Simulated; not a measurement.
# C: under pressure, part 3 of 4

Aim: for C, put it under pressure.

DFT PBE+D3(BJ), scalar-relativistic, plane waves, PAW. Earlier steps stand in the parts before.

## 8. Relaxing again at 10 GPa, on a finer mesh

What is minimised here is the enthalpy; the energy can go up as the cell is squeezed.

Input file input.yaml:

```yaml
crystal:
  lattice:
    - [0.0, 2.1180488755, 2.9764835432]
    - [1.2251888997, 0.0, 2.9764835432]
    - [1.2251888997, 2.1180488755, 0.0]
  atoms:
    - { symbol: C, position: [0.1667030237, 0.8332969763, 0.1667030237] }
    - { symbol: C, position: [0.8332969763, 0.1667030237, 0.8332969763] }
basis:
  ecutwfc: 420
kpoints:
  mp_grid: { grid: [20, 20, 20] }
hamiltonian:
  xc: pbe
  dispersion: d3bj
scf:
  occupations: { method: gaussian, width: 0.02 }
output:
  forces: true
  stress: true
  eigenvalues: true
relax:
  adjacent_minimum: "off"
  f_tol: 0.001
  max_steps: 60
  cell: { stress_tol: 0.02, p_target: 10.0 }
```

Command:

```sh
> dft run input.yaml --threads 1 --pin off --max-ram 3072MiB --backend cpu --events-out ev --progress --plain --runs-dir out
```

The log of the run:

```text
Warning: RAYON_NUM_THREADS=1 ignored (pool sized by the plan → 1); use --threads N
Engine: dft, x86_64-unknown-linux-gnu
Pseudopotentials: kind: paw
Pseudopotential: C, paw, valence charge 4, recommended cutoff 420 eV (normal), C.paw
Functional definition: PBE
  parameter kappa = 0.804
  parameter beta = 0.06672455060314922
  exchange = pbe_x(kappa = kappa, mu = beta*pi^2/3)
  correlation = pbe_c(beta = beta)
Crystal: 2 atoms, lattice volume = 15.448 Å³
Basis set: ecut = 420 eV, 299 PW (Γ), exchange–correlation on 50×48×36 points (8 copies of the dense FFT grid, shifted against one another)
Bands: 8, of which v1, the nominal top of the filled ones, is band 4 counted from 1 (3 counted from 0)
Symmetry: 8 space group operations
Space group: Fmmm (ITA 69), of the structure as read, at distance tolerance 2.5e-5 Å
k-points: 1166 of 8000
Non-local potential: C, projectors of the file, l = 0: 2, l = 1: 2, l = 2: 1
PAW form: soft (Blöchl's): semilocal exchange-correlation on the pseudo side does not see the compensation charge
PAW one-centre angular grid: C, 110 points (default); XC on 64 Gauss nodes
Initial density: superposition of atomic densities (neutral atoms: chi_scale 0, normalization atom), corrected by the library's trained network
Initial wavefunctions: pseudopotential atomic-orbital guess
Functional: x = pbe(κ = 0.804, μ = 0.2195149727645171), c = pbe(β = 0.06672455060314922)
SCF iter   1: F=—  HF=-502.107831 eV  |F-HF|=—  |Δ(HF+E_count)|=         —  Δρ=2.30e-3  dr2=3.86e-4  ethr=1.77e-3  ⟨swp⟩=5.1  Hψ=62408  notcnv=0
preconditioner: auto → none  [insulator: Δε(μ)=0.031 eV  Ē_g=19.061 eV  σ=0.020 eV  W_gap=0.67  n_scr=2 (ndim 8)  ℏωp=26.7 eV  f_vac=0.000  D(μ)=0.06/eV (n_scr^D=0)  ε∞_Penn≈3.0]
SCF iter   2: F=—  HF=-502.108636 eV  |F-HF|=—  |Δ(HF+E_count)|=   8.04e-4  Δρ=1.27e-3  dr2=1.28e-4  ethr=4.83e-6  ⟨swp⟩=2.4  Hψ=27241  notcnv=0
SCF iter   3: F=—  HF=-502.108859 eV  |F-HF|=—  |Δ(HF+E_count)|=   2.23e-4  Δρ=3.20e-4  dr2=1.42e-5  ethr=1.60e-6  ⟨swp⟩=2.0  Hψ=18192  notcnv=0
SCF iter   4: F=—  HF=-502.108853 eV  |F-HF|=—  |Δ(HF+E_count)|=   5.46e-6  Δρ=1.19e-4  dr2=1.71e-6  ethr=1.78e-7  ⟨swp⟩=1.9  Hψ=12851  notcnv=0
iter 5 did not close the SCF: its close was put off for the readings that it lacked (scf_convergence_deferred on its scf_iter line)
SCF iter   5: F=-502.108853 eV  HF=-502.108853 eV  |F-HF|=2.58e-8  |Δ(HF+E_count)|=   6.29e-8  Δρ=1.96e-5  dr2=4.52e-8  ethr=2.13e-8  ⟨swp⟩=2.0  Hψ=13619  notcnv=0
SCF iter   6: F=-502.108853 eV  HF=-502.108853 eV  |F-HF|=1.62e-9  |Δ(HF+E_count)|=   1.60e-8  Δρ=5.29e-6  dr2=2.92e-9  ethr=5.65e-10  ⟨swp⟩=2.5  Hψ=31881  notcnv=0
SCF 1 converged in 6 iterations: F = -502.108853 eV  dr2 = 2.92e-9
relax step   1: F+E_penalty+E_count = -502.10885327 eV  Δ(F+E_penalty+E_count) = +0.000e0 eV  max|allowed force component| = 2.034e-2 eV/Å  Δτ_max = 0.0000 Å  P = +9.994 GPa  Ω = 15.448 Å³  (6 SCF iters, dr2 threshold 1.00e-7 eV, accepted)
Crystal: 2 atoms, lattice volume = 15.418 Å³
Initial density: handed on by an earlier stage of this run
Initial wavefunctions: those handed on with the density
iter 1 solved again at ethr=2.15e-7 eV; its pass at ethr=3.10e-3 eV (dr2=1.72e-5 eV) is discarded
SCF iter   1: F=—  HF=-502.107123 eV  |F-HF|=—  |Δ(HF+E_count)|=         —  Δρ=2.89e-4  dr2=1.44e-5  ethr=2.15e-7  ⟨swp⟩=2.1  Hψ=81173  notcnv=0
preconditioner: auto → none  [metal: Δε(μ)=0.013 eV  Ē_g=19.056 eV  σ=0.020 eV  W_gap=0.34  n_scr=2 (ndim 8)  ℏωp=26.7 eV  f_vac=0.000  D(μ)=0.08/eV (n_scr^D=0)]
SCF iter   2: F=—  HF=-502.107119 eV  |F-HF|=—  |Δ(HF+E_count)|=   3.27e-6  Δρ=1.29e-4  dr2=2.68e-6  ethr=1.80e-7  ⟨swp⟩=2.0  Hψ=12900  notcnv=0
iter 3 did not close the SCF: its close was put off for the readings that it lacked (scf_convergence_deferred on its scf_iter line)
SCF iter   3: F=-502.107119 eV  HF=-502.107119 eV  |F-HF|=1.49e-8  |Δ(HF+E_count)|=   3.56e-7  Δρ=1.57e-5  dr2=1.62e-8  ethr=3.35e-8  ⟨swp⟩=2.9  Hψ=14096  notcnv=0
iter 4 did not close the SCF: its close was put off for the readings that it lacked (scf_convergence_deferred on its scf_iter line)
SCF iter   4: F=-502.107119 eV  HF=-502.107119 eV  |F-HF|=5.12e-12  |Δ(HF+E_count)|=   1.57e-8  Δρ=8.16e-7  dr2=7.91e-11  ethr=2.02e-10  ⟨swp⟩=2.5  Hψ=12806  notcnv=0
iter 5 did not close the SCF: its close was put off for the readings that it lacked (scf_convergence_deferred on its scf_iter line)
SCF iter   5: F=-502.107119 eV  HF=-502.107119 eV  |F-HF|=4.55e-12  |Δ(HF+E_count)|=  5.35e-11  Δρ=2.02e-7  dr2=1.98e-12  ethr=1.00e-12  ⟨swp⟩=2.2  Hψ=13790  notcnv=0
SCF iter   6: F=-502.107119 eV  HF=-502.107119 eV  |F-HF|=1.14e-13  |Δ(HF+E_count)|=  5.00e-12  Δρ=2.21e-8  dr2=3.32e-14  ethr=1.00e-12  ⟨swp⟩=1.0  Hψ=23320  notcnv=0
SCF 2 converged in 6 iterations: F = -502.107119 eV  dr2 = 3.32e-14
relax step   2: F+E_penalty+E_count = -502.10711890 eV  Δ(F+E_penalty+E_count) = +1.734e-3 eV  max|allowed force component| = 9.799e-3 eV/Å  Δτ_max = 0.0001 Å  P = +10.071 GPa  Ω = 15.418 Å³  energy of the carried Pulay correction = +1.139e-4 eV  (6 SCF iters, dr2 threshold 1.43e-7 eV, accepted)
Crystal: 2 atoms, lattice volume = 15.433 Å³
iter 1 solved again at ethr=5.69e-8 eV; its pass at ethr=3.10e-3 eV (dr2=4.55e-6 eV) is discarded
SCF iter   1: F=—  HF=-502.108001 eV  |F-HF|=—  |Δ(HF+E_count)|=         —  Δρ=1.45e-4  dr2=3.83e-6  ethr=5.69e-8  ⟨swp⟩=2.2  Hψ=81100  notcnv=0
preconditioner: auto → none  [metal: Δε(μ)=0.020 eV  Ē_g=19.050 eV  σ=0.020 eV  W_gap=0.50  n_scr=2 (ndim 8)  ℏωp=26.7 eV  f_vac=0.000  D(μ)=0.07/eV (n_scr^D=0)]
SCF iter   2: F=—  HF=-502.108000 eV  |F-HF|=—  |Δ(HF+E_count)|=   7.74e-7  Δρ=6.37e-5  dr2=7.05e-7  ethr=4.79e-8  ⟨swp⟩=2.0  Hψ=13000  notcnv=0
iter 3 did not close the SCF: its close was put off for the readings that it lacked (scf_convergence_deferred on its scf_iter line)
SCF iter   3: F=-502.108000 eV  HF=-502.108000 eV  |F-HF|=3.86e-9  |Δ(HF+E_count)|=   1.18e-7  Δρ=7.75e-6  dr2=4.08e-9  ethr=8.82e-9  ⟨swp⟩=2.8  Hψ=14080  notcnv=0
iter 4 did not close the SCF: its close was put off for the readings that it lacked (scf_convergence_deferred on its scf_iter line)
SCF iter   4: F=-502.108000 eV  HF=-502.108000 eV  |F-HF|=4.77e-12  |Δ(HF+E_count)|=   4.05e-9  Δρ=3.12e-7  dr2=9.31e-12  ethr=5.10e-11  ⟨swp⟩=2.6  Hψ=13138  notcnv=0
iter 5 did not close the SCF: its close was put off for the readings that it lacked (scf_convergence_deferred on its scf_iter line)
SCF iter   5: F=-502.108000 eV  HF=-502.108000 eV  |F-HF|=7.39e-13  |Δ(HF+E_count)|=  1.44e-11  Δρ=7.40e-8  dr2=2.95e-13  ethr=1.00e-12  ⟨swp⟩=1.5  Hψ=10585  notcnv=0
iter 6 did not close the SCF: its close was put off for the readings that it lacked (scf_convergence_deferred on its scf_iter line)
SCF iter   6: F=-502.108000 eV  HF=-502.108000 eV  |F-HF|=1.71e-13  |Δ(HF+E_count)|=  9.66e-13  Δρ=1.11e-8  dr2=7.02e-15  ethr=1.00e-12  ⟨swp⟩=1.0  Hψ=9328  notcnv=0
SCF iter   7: F=-502.108000 eV  HF=-502.108000 eV  |F-HF|=1.14e-13  |Δ(HF+E_count)|=  1.71e-13  Δρ=1.42e-9  dr2=1.62e-16  ethr=1.00e-12  ⟨swp⟩=1.0  Hψ=23320  notcnv=0
SCF 3 converged in 7 iterations: F = -502.108000 eV  dr2 = 1.62e-16
relax step   3: F+E_penalty+E_count = -502.10800027 eV  Δ(F+E_penalty+E_count) = -8.814e-4 eV  max|allowed force component| = 8.472e-3 eV/Å  Δτ_max = 0.0000 Å  P = +10.010 GPa  Ω = 15.433 Å³  energy of the carried Pulay correction = +5.661e-5 eV  (7 SCF iters, dr2 threshold 4.95e-8 eV, accepted)
[... 15 lines left out ...]
relax step   4: F+E_penalty+E_count = -502.10802669 eV  Δ(F+E_penalty+E_count) = -2.642e-5 eV  max|allowed force component| = 4.562e-4 eV/Å  Δτ_max = 0.0001 Å  P = +10.000 GPa  Ω = 15.434 Å³  energy of the carried Pulay correction = +5.490e-5 eV  (7 SCF iters, dr2 threshold 6.62e-9 eV, accepted)
[... 14 lines left out ...]
relax step   5: F+E_penalty+E_count = -502.10808208 eV  Δ(F+E_penalty+E_count) = -5.539e-5 eV  max|allowed force component| = 8.050e-5 eV/Å  Δτ_max = 0.0000 Å  P = +10.001 GPa  Ω = 15.435 Å³  energy of the carried Pulay correction = +5.130e-5 eV  (6 SCF iters, dr2 threshold 1.28e-8 eV, accepted)
[... 18 lines left out ...]
relax step   6: F+E_penalty+E_count = -502.10802149 eV  Δ(F+E_penalty+E_count) = +6.059e-5 eV  max|allowed force component| = 7.083e-5 eV/Å  Δτ_max = 0.0000 Å  P = +9.996 GPa  Ω = 15.435 Å³  stress off target by 7.79e-2 GPa  SCF on the basis re-selected at this cell (its energy is not comparable with the rows above)  (9 SCF iters)
[... 16 lines left out ...]
relax step   7: F+E_penalty+E_count = -502.10845189 eV  Δ(F+E_penalty+E_count) = -4.304e-4 eV  max|allowed force component| = 1.541e-4 eV/Å  Δτ_max = 0.0000 Å  P = +10.002 GPa  Ω = 15.442 Å³  energy of the carried Pulay correction = -3.336e-5 eV  (7 SCF iters, dr2 threshold 1.52e-8 eV, accepted)
iter 1 solved again at ethr=2.51e-7 eV; its pass at ethr=3.10e-3 eV (dr2=2.00e-5 eV) is discarded
SCF iter   1: F=—  HF=-502.108491 eV  |F-HF|=—  |Δ(HF+E_count)|=         —  Δρ=5.62e-6  dr2=1.45e-9  ethr=2.51e-7  ⟨swp⟩=2.1  Hψ=86049  notcnv=0
eigensolver tolerance schedule: the retry pair's looser diagonalisation over-reported the residual by 13819.41 of it (diagonalisation noise at an unbounded share of the residual, at the tolerance the schedule requests for it); recorded, not acted on — ethr = c·dr2/N_el stays at c = 1.0e-1
preconditioner: auto → none  [insulator: Δε(μ)=0.028 eV  Ē_g=19.049 eV  σ=0.020 eV  W_gap=0.63  n_scr=2 (ndim 8)  ℏωp=26.7 eV  f_vac=0.000  D(μ)=0.06/eV (n_scr^D=0)  ε∞_Penn≈3.0]
SCF iter   2: F=—  HF=-502.108491 eV  |F-HF|=—  |Δ(HF+E_count)|=   4.18e-8  Δρ=2.39e-6  dr2=2.20e-10  ethr=1.81e-11  ⟨swp⟩=3.5  Hψ=18336  notcnv=0
SCF iter   3: F=—  HF=-502.108491 eV  |F-HF|=—  |Δ(HF+E_count)|=  3.92e-10  Δρ=1.39e-6  dr2=6.53e-11  ethr=2.75e-12  ⟨swp⟩=1.8  Hψ=10919  notcnv=0
iter 4 did not close the SCF: its close was put off for the readings that it lacked (scf_convergence_deferred on its scf_iter line)
SCF iter   4: F=-502.108491 eV  HF=-502.108491 eV  |F-HF|=9.09e-13  |Δ(HF+E_count)|=  2.25e-10  Δρ=9.41e-8  dr2=1.15e-12  ethr=1.00e-12  ⟨swp⟩=2.1  Hψ=13828  notcnv=0
iter 5 did not close the SCF: its close was put off for the readings that it lacked (scf_convergence_deferred on its scf_iter line)
SCF iter   5: F=-502.108491 eV  HF=-502.108491 eV  |F-HF|=0.00e0  |Δ(HF+E_count)|=  5.68e-13  Δρ=4.20e-8  dr2=2.39e-13  ethr=1.00e-12  ⟨swp⟩=1.0  Hψ=9328  notcnv=0
iter 6 did not close the SCF: its close was put off for the readings that it lacked (scf_convergence_deferred on its scf_iter line)
SCF iter   6: F=-502.108491 eV  HF=-502.108491 eV  |F-HF|=5.68e-14  |Δ(HF+E_count)|=    0.00e0  Δρ=8.06e-9  dr2=9.89e-15  ethr=1.00e-12  ⟨swp⟩=1.0  Hψ=9328  notcnv=0
iter 7 did not close the SCF: its close was put off for the readings that it lacked (scf_convergence_deferred on its scf_iter line)
SCF iter   7: F=-502.108491 eV  HF=-502.108491 eV  |F-HF|=1.71e-13  |Δ(HF+E_count)|=  5.68e-14  Δρ=3.20e-9  dr2=1.52e-15  ethr=1.00e-12  ⟨swp⟩=1.0  Hψ=9328  notcnv=0
SCF iter   8: F=-502.108491 eV  HF=-502.108491 eV  |F-HF|=1.14e-13  |Δ(HF+E_count)|=  1.71e-13  Δρ=1.34e-10  dr2=7.44e-19  ethr=1.00e-12  ⟨swp⟩=2.6  Hψ=28614  notcnv=0
SCF 8 converged in 8 iterations: F = -502.108491 eV  dr2 = 7.44e-19
relax step   8: F+E_penalty+E_count = -502.10849058 eV  Δ(F+E_penalty+E_count) = -3.869e-5 eV  max|allowed force component| = 1.377e-4 eV/Å  Δτ_max = 0.0000 Å  P = +10.003 GPa  Ω = 15.442 Å³  stress off target by 9.14e-3 GPa  SCF on the basis re-selected at this cell (its energy is not comparable with the rows above)  (8 SCF iters)
basis re-selected at this cell: Δ(F+E_penalty+E_count) = -3.869e-5 eV, ΔP = +0.002 GPa vs the last step (what re-selecting the basis moved, of the pressure what is left beyond the Pulay correction that the steps carried, after the strain that the cell walked since its last selection, with what the two solves' SCF thresholds leave and, on support functions, any second-order correction that the steps lacked; it is no measure of the basis error at this ecutwfc). This SCF's stress stands 9.14e-3 GPa from its target on what of the cell is left free (relax.cell.stress_tol is 2.00e-2 GPa) and its largest allowed force component is 1.38e-4 eV/Å (relax.f_tol is 1.00e-3 eV/Å): within both
SCF converged after 8 iterations
Free energy (F): -502.108491 eV
Harris-Foulkes:  -502.108491 eV  (|F-HF|=1.14e-13)
Internal energy: -502.108478 eV  (E = F + TS)
E sigma→0 (E₀):  -502.108484 eV
Entropy (-TS):   -0.000012 eV (-0.006 meV/atom)
Fermi energy:    8.756941 eV
--- Per-component energies (eV) ---
  E_band       = -4.905180
  E_kinetic    = 183.638439
  E_local      = -249.651752  (includes V_loc(G=0)·N_el)
  E_nonlocal   = 54.973333
  E_hartree    = 69.769627
  E_xc         = -96.561841
  E_vxc        = -119.627546  (∫ρ·V_xc dr)
  E_paw        = -198.827673  (= ΣΔE_a)
  E_vpaw       = -13.776922  (= ΣTr[D̂ρ^β])
  E_aug_tail   = 0.000014  (compensation charges beyond the density's cutoff)
  E_ewald      = -265.090415
  E_disp       = -0.358210  (pairwise vdW)
  E_smearing   = -0.000012  (= −TS)
  E_closure    = -0.000000  (closes the sum)
  Σ components = -502.108491   (vs F -502.108491, Δ=0.00e0)
--- Forces (eV/Å), atoms counted from 1 ---
  atom   1  C      0.00000000    -0.00013765     0.00000000
  atom   2  C      0.00000000     0.00013765     0.00000000
  max |Σ_I F_I| component: 0.00e0 eV/Å
--- Stress (GPa, compression-positive) ---
       10.002418      -0.000000      -0.000000
       -0.000000       9.998736       0.000000
       -0.000000       0.000000      10.009139
  P = ⅓ Tr σ = 10.0034 GPa (100.034 kbar)
--- Band table (eV; the first three rows and the last of 1166) ---
  k-point 0: bands = ["-11.4380", "2.7561", "5.5924", "5.6459", "14.1088", "17.0516", "17.2247", "20.0946"]
  k-point 1: bands = ["-11.3732", "2.7948", "5.3874", "5.4814", "14.2222", "17.1799", "17.3921", "19.8537"]
  k-point 2: bands = ["-11.1795", "2.9120", "4.7229", "5.1225", "14.5590", "17.2562", "18.1088", "19.1711"]
  k-point 1165: bands = ["-10.7282", "-0.6965", "5.5311", "5.6295", "16.9544", "17.1344", "20.4457", "21.4110"]
--- Relaxed structure (6 steps of the walk, 6 accepted, 2 SCFs on fresh bases) ---
  F+E_penalty+E_count = -502.10849058 eV   max|allowed force component| = 1.377e-4 eV/Å   (the final SCF, on the basis selected at the relaxed cell)
  cell:  # Å, volume = 15.4420 Å³
    - [1.0947702230900058e-32, 2.1183433916529046, 2.9752684050957723]
    - [1.225045174552077, 9.147678486737196e-33, 2.9752684050957723]
    - [1.225045174552077, 2.1183433916529046, 1.1100035999092101e-32]
  atoms:
    - { symbol: C, position: [0.16673889473921788, 0.8332611052607821, 0.16673889473921788] }
    - { symbol: C, position: [0.8332611052607821, 0.16673889473921788, 0.8332611052607821] }
```

Run time: 36 s. Hardware: 1 thread of AMD EPYC 9R45 (Zen 5), shared host; peak memory 0.54 GiB.

The steps of the relaxation:

| step | energy from step 1 (eV/cell) | largest force component (eV/Å) | pressure (GPa) | volume (Å³) |
| --- | --- | --- | --- | --- |
| 1 | 0.0000 | 0.0203 | 9.99 | 15.45 |
| 2 | 0.0017 | 0.0098 | 10.07 | 15.42 |
| 3 | 0.0009 | 0.0085 | 10.01 | 15.43 |
| 4 | 0.0008 | 0.0005 | 10.00 | 15.43 |
| 5 | 0.0008 | 0.0001 | 10.00 | 15.43 |
| 6 | 0.0008 | 0.0001 | 10.00 | 15.43 |
| 7 | 0.0004 | 0.0002 | 10.00 | 15.44 |
| 8 | 0.0004 | 0.0001 | 10.00 | 15.44 |

Step 1 is the start. Steps 6, 8 each repeat the geometry before them on a plane-wave basis chosen anew, so the energy can jump there without any move.

Lengths and angles in the start's conventional setting:

«Before» is this run's own start.

|  | before | after | change |
| --- | --- | --- | --- |
| a (Å) | 2.450 | 2.450 | 0.0 % |
| b (Å) | 4.236 | 4.237 | 0.0 % |
| c (Å) | 5.953 | 5.951 | 0.0 % |
| volume (Å³/atom) | 7.72 | 7.72 | 0.0 % |
| shortest distance (Å) | 1.412 | 1.413 | 0.0 % |
| space group (0.01 Å) | Fmmm | Fmmm | same |

Forces and stress were held to the start's 8 operations: a distortion of lower symmetry was not tested.

## 9. Changed: basis.precision f64, eigensolver.kind davidson

Input file input.yaml:

```yaml
crystal:
  lattice:
    - [0.0, 2.1183433917, 2.9752684051]
    - [1.2250451746, 0.0, 2.9752684051]
    - [1.2250451746, 2.1183433917, 0.0]
  atoms:
    - { symbol: C, position: [0.1667388947, 0.8332611053, 0.1667388947] }
    - { symbol: C, position: [0.8332611053, 0.1667388947, 0.8332611053] }
basis:
  ecutwfc: 420
  precision: f64
kpoints:
  mp_grid: { grid: [20, 20, 20] }
hamiltonian:
  xc: pbe
  dispersion: d3bj
scf:
  occupations: { method: gaussian, width: 0.02 }
  eigensolver: { kind: davidson }
output:
  forces: true
  eigenvalues: true
  stress: true
```

Command:

```sh
> dft run input.yaml --threads 1 --pin off --max-ram 3072MiB --backend cpu --events-out ev --progress --plain --runs-dir out
```

The log of the run (excerpt; [...] marks lines left out):

```text
Warning: RAYON_NUM_THREADS=1 ignored (pool sized by the plan → 1); use --threads N
[...]
[... 3 set-up lines as earlier in the session ...]
[...]
Crystal: 2 atoms, lattice volume = 15.442 Å³
Basis set: ecut = 420 eV, 299 PW (Γ), exchange–correlation on 50×48×36 points (8 copies of the dense FFT grid, shifted against one another)
[...]
--- Forces (eV/Å), atoms counted from 1 ---
  atom   1  C      0.00000000    -0.00013932     0.00000000
  atom   2  C      0.00000000     0.00013932     0.00000000
[...]
--- Stress (GPa, compression-positive) ---
       10.002458       0.000000       0.000000
        0.000000       9.998758       0.000000
        0.000000       0.000000      10.009134
  P = ⅓ Tr σ = 10.0035 GPa (100.035 kbar)
--- Band table (eV; the first three rows and the last of 1166) ---
  k-point 0: bands = ["-11.4380", "2.7561", "5.5924", "5.6459", "14.1088", "17.0516", "17.2247"]
[...]
```

Wall time 4.9 s (1 thread of AMD EPYC 9R45 (Zen 5), shared host); peak memory 0.43 GiB.

```tsv
run	ending	energy change	pressure (GPa)	gap (eV)	force (eV/Å)	cycles	time
step 8	converged	0	10.0	0.00	0.00	-	36 s
variant	converged	0.0 meV/atom	10.0	0.00	0.00	6	4.9 s
```

The changed arithmetic precision and solver doesn't alter the result here (within 0.5 meV/atom).

## 10. Phonons at Γ at 10 GPa

Input file input.yaml:

```yaml
crystal:
  lattice:
    - [0.0, 2.1183433917, 2.9752684051]
    - [1.2250451746, 0.0, 2.9752684051]
    - [1.2250451746, 2.1183433917, 0.0]
  atoms:
    - { symbol: C, position: [0.1667388947, 0.8332611053, 0.1667388947] }
    - { symbol: C, position: [0.8332611053, 0.1667388947, 0.8332611053] }
basis:
  ecutwfc: 420
kpoints:
  mp_grid: { grid: [20, 20, 20] }
hamiltonian:
  xc: pbe
  dispersion: d3bj
scf:
  occupations: { method: gaussian, width: 0.02 }
output:
  eigenvalues: true
phonons:
  method: dfpt
  eigenvectors: true
```

Command:

```sh
> dft run input.yaml --threads 1 --pin off --max-ram 3072MiB --backend cpu --events-out ev --progress --plain --runs-dir out
```

The log of the run (excerpt; [...] marks lines left out):

```text
Warning: RAYON_NUM_THREADS=1 ignored (pool sized by the plan → 1); use --threads N
zone centre: on kpoints.mp_grid the ground state, and the responses unless they are solved on pairs of k-points, stand on 1166 of the mesh's 8000 k-points, reduced under 4 symmetry operations, with k and −k counted as one. Each operation leaves every solved displacement unchanged or reverses it
[...]
[... 1 set-up line as earlier in the session ...]
[...]
  pairwise dispersion correction: d3bj (s6 = 1.0, s8 = 0.7875, a1 = 0.4289, a2_bohr = 4.4407), with the weights of each atom's references fixed at the reference crystal's, and the forces and stress that the weights' published response gives there kept as a pressure on the atom's counted [...]
  ASR residual per site (eV/Å²): 7.06e-5 7.06e-5
  Γ frequencies (cm⁻¹): 0.00 0.00 0.00 856.84 1592.52 1595.49
  non-analytic LO–TO correction: not included (Born effective charges unavailable; polar crystals: no LO–TO splitting at Γ)
```

It took 18 s on 1 thread of AMD EPYC 9R45 (Zen 5), shared host; peak memory 0.76 GiB.

Optical levels at the zone centre, without the three acoustic modes (i: imaginary):

```tsv
cm⁻¹	meV	modes
857	106.2	1
1593	197.4	1
1595	197.8	1
```

[end of part 3 of 4]
